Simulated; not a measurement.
**CH₄FNSi: one molecule under many settings**

Aim: run CH₄FNSi under a spread of inputs, and see what each costs and gives.

Method: the settings change from run to run; program: unnamed code, Gaussian basis.

### 1 The geometry

An earlier PBE0-D4 in a triple-zeta def2 set relaxation fixed the geometry.

8 atoms, charge 0, spin multiplicity 1.

Atoms are counted from 1 here; the program's logs count them from 0.

Bond lengths: N1–C2 1.248 Å, N1–H5 1.016 Å, C2–F3 1.349 Å, C2–Si4 1.900 Å, Si4–H6 1.482 Å, Si4–H7 1.483 Å, Si4–H8 1.482 Å. Angles: C2–N1–H5 111.0°, N1–C2–F3 117.1°, N1–C2–Si4 131.0°, F3–C2–Si4 111.9°, C2–Si4–H6 109.1°, C2–Si4–H7 106.8°, C2–Si4–H8 109.0°, H6–Si4–H7 110.8°, H6–Si4–H8 110.2°, H7–Si4–H8 110.8°.

### 2 PBEsol/def2-SVP

Set apart from the defaults: charge +1, multiplicity 2, atoms shaken by 0.03 Å, D3(BJ) with three-body dispersion, relativity set to none.

File in.yaml:

```yaml
crystal:
  periodic: [false, false, false]
  atoms:
    - {symbol: N, position_ang: [1.878306, 0.233558, -0.428673]}
    - {symbol: C, position_ang: [0.920177, 0.087562, 0.349929]}
    - {symbol: F, position_ang: [1.188264, 0.031946, 1.601309]}
    - {symbol: Si, position_ang: [-0.954497, -0.077677, 0.074654]}
    - {symbol: H, position_ang: [1.489814, 0.244437, -1.467384]}
    - {symbol: H, position_ang: [-1.633417, 1.070417, 0.771530]}
    - {symbol: H, position_ang: [-1.190001, -0.034553, -1.397404]}
    - {symbol: H, position_ang: [-1.457639, -1.384094, 0.633551]}
basis:
  gaussian: {orbitals: def2-SVP}
total_charge: 1
magnetization: {spin_polarized: true, initial_magnetization: 1}
hamiltonian: {xc: {name: PBEsol}, dispersion: d3bjatm, pseudopotentials: {relativity: none}}
output: {forces: true}
```

The run is started by

```bash
> dft run in.yaml --threads 2 --pin off --events-out ev --progress --plain --max-ram 4352MiB
```

Standard output (excerpt; [...] marks lines left out):

```text
Functional definition: PBEsol
  name "PBEsol"
  cite "Perdew et al., Phys. Rev. Lett. 100, 136406 (2008) doi:10.1103/PhysRevLett.100.136406"
  cite "Perdew, Burke & Ernzerhof, Phys. Rev. Lett. 77, 3865 (1996) doi:10.1103/PhysRevLett.77.3865"
  parent pbesol
[...]
906 factors; their error is unknown
[...]
mean field -13126.19886132 eV, -482.3789108964 hartree, gradient 1.8e-5 eV, S^2 0.753441; 5 other end points of the search recorded, 0 dependent functions left out
[...]
reference -13126.19888835 eV, -482.3789118896 hartree; 20, 19 occupied and 60, 61 virtual orbitals, 906 factors
Total energy: -13126.25234279 eV, -482.3808763043 hartree
Atom 0 at     1.878306     0.233558    -0.428673 Å, force    -2.070307     0.054179    -4.985232 eV/Å
Atom 1 at     0.920177     0.087562     0.349929 Å, force     1.860428    -0.030865     2.928615 eV/Å
Atom 2 at     1.188264     0.031946     1.601309 Å, force    -0.566205    -0.154818     1.771075 eV/Å
Atom 3 at    -0.954497    -0.077677     0.074654 Å, force    -2.357964    -0.210899    -1.028794 eV/Å
Atom 4 at     1.489814     0.244437    -1.467384 Å, force     1.976407     0.161376     1.252534 eV/Å
Atom 5 at    -1.633417     1.070417     0.771530 Å, force     0.473646     0.289519     0.100208 eV/Å
Atom 6 at    -1.190001    -0.034553    -1.397404 Å, force     0.106755     0.058060    -0.142964 eV/Å
Atom 7 at    -1.457639    -1.384094     0.633551 Å, force     0.577240    -0.166552     0.104559 eV/Å
Dipole moment:    -0.203381     0.009999    -0.515600 e Å
```

Wall time 2.5 s (2 threads of Arm Neoverse V2, shared host).

Largest force 5.398 eV/Å, ⟨S²⟩ 0.753.

### 3 r2SCAN0/6-31G

This run has atoms shaken by 0.15 Å, density fitting with def2-universal-jkfit, D3(BJ) with three-body dispersion, the search for lower states set to light.

File in.yaml:

```yaml
crystal:
  periodic: [false, false, false]
  atoms:
    - {symbol: N, position_ang: [1.703060, 0.132578, -0.433394]}
    - {symbol: C, position_ang: [0.861053, -0.070308, 0.197781]}
    - {symbol: F, position_ang: [1.103360, -0.002815, 1.438511]}
    - {symbol: Si, position_ang: [-1.172463, -0.179256, 0.076018]}
    - {symbol: H, position_ang: [1.280440, 0.348075, -1.326427]}
    - {symbol: H, position_ang: [-1.610242, 0.943395, 1.152094]}
    - {symbol: H, position_ang: [-1.219731, -0.145269, -1.382165]}
    - {symbol: H, position_ang: [-1.488983, -1.482186, 0.606066]}
basis:
  gaussian: {orbitals: 6-31G, fitting: {mean_field: def2-universal-jkfit}}
hamiltonian: {xc: {name: r2SCAN0}, dispersion: d3bjatm}
scf: {lower_state_search: light}
```

Launched as before.

Standard output (excerpt; [...] marks lines left out):

```text
Functional definition: r2SCAN0
  name "r2SCAN0"
  cite "Bursch, Neugebauer, Ehlert & Grimme, J. Chem. Phys. 156, 134105 (2022) doi:10.1063/5.0086040"
  cite "Furness, Kaplan, Ning, Perdew & Sun, J. Phys. Chem. Lett. 11, 8208 (2020) doi:10.1021/acs.jpclett.0c02405"
  cite "Furness, Kaplan, Ning, Perdew & Sun, J. Phys. Chem. Lett. 11, 9248 (2020) doi:10.1021/acs.jpclett.0c03077"
  parent r2scan
[...]
429 factors; integrals over basis functions are off by at most 9.4e-2 eV
[...]
mean field -13174.80184458 eV, -484.1650375868 hartree, gradient 2.4e-5 eV, S^2 0.000000; 0 other end points of the search recorded, 0 dependent functions left out
reference -13174.80185080 eV, -484.1650378156 hartree; 20, 20 occupied and 28, 28 virtual orbitals, 429 factors
Total energy: -13174.84620326 eV, -484.1666677384 hartree
```

It took 1.1 s on 2 threads of Arm Neoverse V2, shared host.

### 4 B2GP-PLYP/cc-pVDZ

File in.yaml:

```yaml
crystal:
  periodic: [false, false, false]
  atoms:
    - {symbol: N, position_ang: [1.825876, 0.189729, -0.497681]}
    - {symbol: C, position_ang: [0.888133, 0.063889, 0.316146]}
    - {symbol: F, position_ang: [1.211102, 0.038241, 1.625163]}
    - {symbol: Si, position_ang: [-0.984919, -0.105753, 0.044680]}
    - {symbol: H, position_ang: [1.479446, 0.197906, -1.453109]}
    - {symbol: H, position_ang: [-1.675812, 1.015734, 0.724151]}
    - {symbol: H, position_ang: [-1.212701, -0.056098, -1.420078]}
    - {symbol: H, position_ang: [-1.438923, -1.400648, 0.605029]}
basis:
  gaussian: {orbitals: cc-pVDZ}
hamiltonian: {xc: {name: B2GP-PLYP}}
```

Same command.

Standard output (excerpt; [...] marks lines left out):

```text
Functional definition: B2GP-PLYP
  name "B2GP-PLYP"
  cite "Karton, Tarnopolsky, Lamère, Schatz & Martin, J. Phys. Chem. A 112, 12868 (2008) doi:10.1021/jp801805p"
  cite "Becke, Phys. Rev. A 38, 3098 (1988) doi:10.1103/PhysRevA.38.3098"
  cite "Lee, Yang & Parr, Phys. Rev. B 37, 785 (1988) doi:10.1103/PhysRevB.37.785"
[...]
751 factors; integrals over basis functions are off by at most 1.3e-3 eV
[...]
mean field -13168.83938940 eV, -483.9459214006 hartree, gradient 7.6e-6 eV, S^2 0.000000; 0 other end points of the search recorded, 0 dependent functions left out
8 core orbitals not correlated: weight in the atoms' cores, before any rotation towards them, 1.000 or more for the frozen orbitals, at most 0.000 for the correlated occupied ones
reference -13168.83949457 eV, -483.9459252654 hartree; 12, 12 occupied and 60, 60 virtual orbitals, 751 factors
second order -18.26676840 eV of doubles, -0.00000000 eV of singles
Total energy: -13175.41553119 eV, -484.1875901540 hartree
```

It took 1.4 s on 2 threads of Arm Neoverse V2, shared host.

### 5 RPBE/6-31G*

This run has high accuracy.

Changes to in.yaml since step 4:

```diff
@@ -12,3 +12,5 @@
 basis:
-  gaussian: {orbitals: cc-pVDZ}
-hamiltonian: {xc: {name: B2GP-PLYP}}
+  gaussian: {orbitals: "6-31G*"}
+hamiltonian: {xc: {name: RPBE}}
+accuracy: high
+output: {forces: true}
```

Launched as before.

Standard output (excerpt; [...] marks lines left out):

```text
Functional definition: RPBE
  name "RPBE"
  cite "Hammer, Hansen & Nørskov, Phys. Rev. B 59, 7413 (1999) doi:10.1103/PhysRevB.59.7413"
  cite "Perdew, Burke & Ernzerhof, Phys. Rev. Lett. 77, 3865 (1996) doi:10.1103/PhysRevLett.77.3865"
[...]
1601 factors; integrals over basis functions are off by at most 3.8e-9 eV
[...]
mean field -13184.18938544 eV, -484.5100233505 hartree, gradient 6.5e-8 eV, S^2 0.000000; 0 other end points of the search recorded, 0 dependent functions left out
[...]
reference -13184.18938848 eV, -484.5100234622 hartree; 20, 20 occupied and 52, 52 virtual orbitals, 1601 factors
Total energy: -13184.18938848 eV, -484.5100234622 hartree
Atom 0 at     1.825876     0.189729    -0.497681 Å, force     1.674066     0.196783    -0.810749 eV/Å
Atom 1 at     0.888133     0.063889     0.316146 Å, force    -1.174760    -0.122470     0.231167 eV/Å
Atom 2 at     1.211102     0.038241     1.625163 Å, force     0.179611    -0.031524     1.104849 eV/Å
Atom 3 at    -0.984919    -0.105753     0.044680 Å, force    -0.080150    -0.010203     0.056709 eV/Å
Atom 4 at     1.479446     0.197906    -1.453109 Å, force    -0.153881     0.007810    -0.516411 eV/Å
Atom 5 at    -1.675812     1.015734     0.724151 Å, force    -0.189467     0.210071     0.125680 eV/Å
Atom 6 at    -1.212701    -0.056098    -1.420078 Å, force    -0.111357     0.003158    -0.294539 eV/Å
Atom 7 at    -1.438923    -1.400648     0.605029 Å, force    -0.144062    -0.253626     0.103295 eV/Å
Dipole moment:    -0.447040    -0.031975    -0.256900 e Å
```

Run time: 2.8 s. Hardware: 2 threads of Arm Neoverse V2, shared host.

Largest force 1.870 eV/Å, dipole 2.48 D.

### 6 BLYP/aug-pcseg-2

This run has high accuracy.

Changes to in.yaml since step 5:

```diff
@@ -12,4 +12,4 @@
 basis:
-  gaussian: {orbitals: "6-31G*"}
-hamiltonian: {xc: {name: RPBE}}
+  gaussian: {orbitals: aug-pcseg-2}
+hamiltonian: {xc: {name: BLYP}}
 accuracy: high
```

Launched as before.

Standard output (excerpt; [...] marks lines left out):

```text
Functional definition: BLYP
  name "BLYP"
  cite "Becke, Phys. Rev. A 38, 3098 (1988) doi:10.1103/PhysRevA.38.3098"
  cite "Lee, Yang & Parr, Phys. Rev. B 37, 785 (1988) doi:10.1103/PhysRevB.37.785"
[...]
4329 factors; integrals over basis functions are off by at most 3.7e-9 eV
[...]
mean field -13187.67110742 eV, -484.6379742730 hartree, gradient 1.8e-8 eV, S^2 0.000000; 0 other end points of the search recorded, 0 dependent functions left out
[...]
reference -13187.67117233 eV, -484.6379766585 hartree; 20, 20 occupied and 260, 260 virtual orbitals, 4329 factors
Total energy: -13187.67117233 eV, -484.6379766585 hartree
Atom 0 at     1.825876     0.189729    -0.497681 Å, force     0.829395     0.100132    -0.457125 eV/Å
Atom 1 at     0.888133     0.063889     0.316146 Å, force    -0.785018    -0.056947    -0.421705 eV/Å
Atom 2 at     1.211102     0.038241     1.625163 Å, force     0.304892    -0.025188     1.242967 eV/Å
Atom 3 at    -0.984919    -0.105753     0.044680 Å, force    -0.230951    -0.021312    -0.023801 eV/Å
Atom 4 at     1.479446     0.197906    -1.453109 Å, force    -0.004797     0.014188    -0.334310 eV/Å
Atom 5 at    -1.675812     1.015734     0.724151 Å, force    -0.045626     0.036693     0.021550 eV/Å
Atom 6 at    -1.212701    -0.056098    -1.420078 Å, force    -0.030244    -0.001109    -0.045391 eV/Å
Atom 7 at    -1.438923    -1.400648     0.605029 Å, force    -0.037652    -0.046456     0.017815 eV/Å
Dipole moment:    -0.506087    -0.036205    -0.290648 e Å
```

Wall time 33 s (2 threads of Arm Neoverse V2, shared host); peak memory 2.1 GiB.

Largest force 1.280 eV/Å, dipole 2.81 D.

### 7 r2SCAN50/aug-pcseg-2

Set apart from the defaults: D4 dispersion.

Changes to in.yaml since step 6:

```diff
@@ -13,4 +13,2 @@
   gaussian: {orbitals: aug-pcseg-2}
-hamiltonian: {xc: {name: BLYP}}
-accuracy: high
-output: {forces: true}
+hamiltonian: {xc: {name: r2SCAN50}, dispersion: d4}
```

Same command.

Standard output (excerpt; [...] marks lines left out):

```text
Functional definition: r2SCAN50
  name "r2SCAN50"
  cite "Bursch, Neugebauer, Ehlert & Grimme, J. Chem. Phys. 156, 134105 (2022) doi:10.1063/5.0086040"
  cite "Furness, Kaplan, Ning, Perdew & Sun, J. Phys. Chem. Lett. 11, 8208 (2020) doi:10.1021/acs.jpclett.0c02405"
  cite "Furness, Kaplan, Ning, Perdew & Sun, J. Phys. Chem. Lett. 11, 9248 (2020) doi:10.1021/acs.jpclett.0c03077"
  parent r2scan
[...]
1274 factors; their error is unknown
[...]
mean field -13183.32737022 eV, -484.4783448753 hartree, gradient 5.3e-5 eV, S^2 0.000000; 0 other end points of the search recorded, 0 dependent functions left out
reference -13183.32738249 eV, -484.4783453262 hartree; 20, 20 occupied and 260, 260 virtual orbitals, 1274 factors
Total energy: -13183.36915657 eV, -484.4798804954 hartree
```

Run time: 7.5 s. Hardware: 2 threads of Arm Neoverse V2, shared host; peak memory 0.56 GiB.

### 8 r2SCAN50/def2-mTZVPP

This run has the search for lower states set to off.

Changes to in.yaml since step 7:

```diff
@@ -12,3 +12,5 @@
 basis:
-  gaussian: {orbitals: aug-pcseg-2}
-hamiltonian: {xc: {name: r2SCAN50}, dispersion: d4}
+  gaussian: {orbitals: def2-mTZVPP}
+hamiltonian: {xc: {name: r2SCAN50}}
+scf: {lower_state_search: off}
+output: {forces: true}
```

Same command.

Standard output (excerpt; [...] marks lines left out):

```text
Functional definition: r2SCAN50
  name "r2SCAN50"
  cite "Bursch, Neugebauer, Ehlert & Grimme, J. Chem. Phys. 156, 134105 (2022) doi:10.1063/5.0086040"
  cite "Furness, Kaplan, Ning, Perdew & Sun, J. Phys. Chem. Lett. 11, 8208 (2020) doi:10.1021/acs.jpclett.0c02405"
  cite "Furness, Kaplan, Ning, Perdew & Sun, J. Phys. Chem. Lett. 11, 9248 (2020) doi:10.1021/acs.jpclett.0c03077"
  parent r2scan
[...]
1043 factors; integrals over basis functions are off by at most 1.7e-3 eV
[...]
mean field -13183.08698696 eV, -484.4695109534 hartree, gradient 9.1e-6 eV, S^2 0.000000; 0 other end points of the search recorded, 0 dependent functions left out
[...]
reference -13183.08699316 eV, -484.4695111812 hartree; 20, 20 occupied and 94, 94 virtual orbitals, 1043 factors
Total energy: -13183.08699316 eV, -484.4695111812 hartree
Atom 0 at     1.825876     0.189729    -0.497681 Å, force    -0.805777    -0.088888     0.265700 eV/Å
Atom 1 at     0.888133     0.063889     0.316146 Å, force     0.654611     0.068850    -0.116215 eV/Å
Atom 2 at     1.211102     0.038241     1.625163 Å, force    -0.115755     0.014604    -0.611409 eV/Å
Atom 3 at    -0.984919    -0.105753     0.044680 Å, force    -0.119367    -0.011161    -0.021312 eV/Å
Atom 4 at     1.479446     0.197906    -1.453109 Å, force     0.101165    -0.009517     0.444661 eV/Å
Atom 5 at    -1.675812     1.015734     0.724151 Å, force     0.134437    -0.180650    -0.108450 eV/Å
Atom 6 at    -1.212701    -0.056098    -1.420078 Å, force     0.055432    -0.006558     0.235658 eV/Å
Atom 7 at    -1.438923    -1.400648     0.605029 Å, force     0.095253     0.213319    -0.088633 eV/Å
Dipole moment:    -0.571567    -0.040906    -0.328036 e Å
Checks for a lower state left out: stability, starts, cluster_reference, orbital_swaps, neighbouring_geometries, increment
```

It took 2.2 s on 2 threads of Arm Neoverse V2, shared host.

Largest force 0.853 eV/Å, dipole 3.17 D.

### 9 BLYP/pcseg-2

This run has multiplicity 3, D3(BJ) with three-body dispersion, high accuracy.

Changes to in.yaml since step 8:

```diff
@@ -12,5 +12,6 @@
 basis:
-  gaussian: {orbitals: def2-mTZVPP}
-hamiltonian: {xc: {name: r2SCAN50}}
-scf: {lower_state_search: off}
+  gaussian: {orbitals: pcseg-2}
+magnetization: {spin_polarized: true, initial_magnetization: 2}
+hamiltonian: {xc: {name: BLYP}, dispersion: d3bjatm}
+accuracy: high
 output: {forces: true}
```

Same command.

Standard output (excerpt; [...] marks lines left out):

```text
Functional definition: BLYP
  name "BLYP"
  cite "Becke, Phys. Rev. A 38, 3098 (1988) doi:10.1103/PhysRevA.38.3098"
  cite "Lee, Yang & Parr, Phys. Rev. B 37, 785 (1988) doi:10.1103/PhysRevB.37.785"
[...]
3276 factors; integrals over basis functions are off by at most 1.1e-8 eV
[...]
mean field -13182.96525034 eV, -484.4650372154 hartree, gradient 9.8e-9 eV, S^2 2.004609; 6 other end points of the search recorded, 0 dependent functions left out
[...]
reference -13182.96530661 eV, -484.4650392831 hartree; 21, 19 occupied and 159, 161 virtual orbitals, 3276 factors
Total energy: -13183.27486935 eV, -484.4764155038 hartree
Atom 0 at     1.825876     0.189729    -0.497681 Å, force     2.355518     0.448502    -5.124953 eV/Å
Atom 1 at     0.888133     0.063889     0.316146 Å, force    -3.828498    -0.541801     4.113011 eV/Å
Atom 2 at     1.211102     0.038241     1.625163 Å, force    -0.126870    -0.093557     1.859371 eV/Å
Atom 3 at    -0.984919    -0.105753     0.044680 Å, force     0.725719     0.085374    -0.343323 eV/Å
Atom 4 at     1.479446     0.197906    -1.453109 Å, force     1.296104     0.159871    -0.784587 eV/Å
Atom 5 at    -1.675812     1.015734     0.724151 Å, force    -0.223736     0.116369     0.172336 eV/Å
Atom 6 at    -1.212701    -0.056098    -1.420078 Å, force     0.004348     0.000757    -0.047730 eV/Å
Atom 7 at    -1.438923    -1.400648     0.605029 Å, force    -0.202585    -0.175516     0.155875 eV/Å
Dipole moment:    -0.244440    -0.007684    -0.364699 e Å
```

Run time: 20 s. Hardware: 2 threads of Arm Neoverse V2, shared host; peak memory 0.88 GiB.

Largest force 5.658 eV/Å, dipole 2.11 D, ⟨S²⟩ 2.005.

### 10 r2SCAN50/STO-3G

Set apart from the defaults: charge +1, multiplicity 2, D4 dispersion.

Changes to in.yaml since step 9:

```diff
@@ -12,6 +12,5 @@
 basis:
-  gaussian: {orbitals: pcseg-2}
-magnetization: {spin_polarized: true, initial_magnetization: 2}
-hamiltonian: {xc: {name: BLYP}, dispersion: d3bjatm}
-accuracy: high
-output: {forces: true}
+  gaussian: {orbitals: STO-3G}
+total_charge: 1
+magnetization: {spin_polarized: true, initial_magnetization: 1}
+hamiltonian: {xc: {name: r2SCAN50}, dispersion: d4}
```

Launched as before.

Standard output (excerpt; [...] marks lines left out):

```text
Functional definition: r2SCAN50
  name "r2SCAN50"
  cite "Bursch, Neugebauer, Ehlert & Grimme, J. Chem. Phys. 156, 134105 (2022) doi:10.1063/5.0086040"
  cite "Furness, Kaplan, Ning, Perdew & Sun, J. Phys. Chem. Lett. 11, 8208 (2020) doi:10.1021/acs.jpclett.0c02405"
  cite "Furness, Kaplan, Ning, Perdew & Sun, J. Phys. Chem. Lett. 11, 9248 (2020) doi:10.1021/acs.jpclett.0c03077"
  parent r2scan
[...]
360 factors; integrals over basis functions are off by at most 4.8e-5 eV
[...]
mean field -13011.17313367 eV, -478.1517933726 hartree, gradient 2.4e-5 eV, S^2 0.774617; 2 other end points of the search recorded, 0 dependent functions left out
reference -13011.17313675 eV, -478.1517934857 hartree; 20, 19 occupied and 8, 9 virtual orbitals, 360 factors
Total energy: -13011.20759792 eV, -478.1530599104 hartree
```

Wall time 2.1 s (2 threads of Arm Neoverse V2, shared host).

⟨S²⟩ 0.775.

### 11 All runs side by side

| level | charge | multiplicity | geometry | functions | energy (eV) | time |
| --- | --- | --- | --- | --- | --- | --- |
| PBEsol/def2-SVP | 1 | 2 | shaken | 80 | -13126.252 | 2.5 s |
| r2SCAN0/6-31G | 0 | 1 | shaken | 48 | -13174.846 | 1.1 s |
| B2GP-PLYP/cc-pVDZ | 0 | 1 | relaxed | 80 | -13175.416 | 1.4 s |
| RPBE/6-31G* | 0 | 1 | relaxed | 72 | -13184.189 | 2.8 s |
| BLYP/aug-pcseg-2 | 0 | 1 | relaxed | 280 | -13187.671 | 33 s |
| r2SCAN50/aug-pcseg-2 | 0 | 1 | relaxed | 280 | -13183.369 | 7.5 s |
| r2SCAN50/def2-mTZVPP | 0 | 1 | relaxed | 114 | -13183.087 | 2.2 s |
| BLYP/pcseg-2 | 0 | 3 | relaxed | 180 | -13183.275 | 20 s |
| r2SCAN50/STO-3G | 1 | 2 | relaxed | 28 | -13011.208 | 2.1 s |

### 12 What came out

```
                                         quantity                   value
                                             runs                       9
                                         quickest    r2SCAN0/6-31G, 1.1 s
                                          slowest  BLYP/aug-pcseg-2, 33 s
spread of total energies, same state and geometry                 12.3 eV
                  dipole, same state and geometry          2.48 to 3.17 D
```

Run time spans a factor of 30, from r2SCAN0/6-31G to BLYP/aug-pcseg-2. The jobs differ in tasks and options as well as level. Total energies at one charge and spin differ by 12 eV between levels, so only differences within one level mean anything. At the PBE0-D4/def2-TZVP geometry and in the same state, runs without warnings or point charges leave forces up to 1.87 eV/Å (RPBE/6-31G*). At that geometry and state the dipole changes by 28 % between the lowest and highest value.
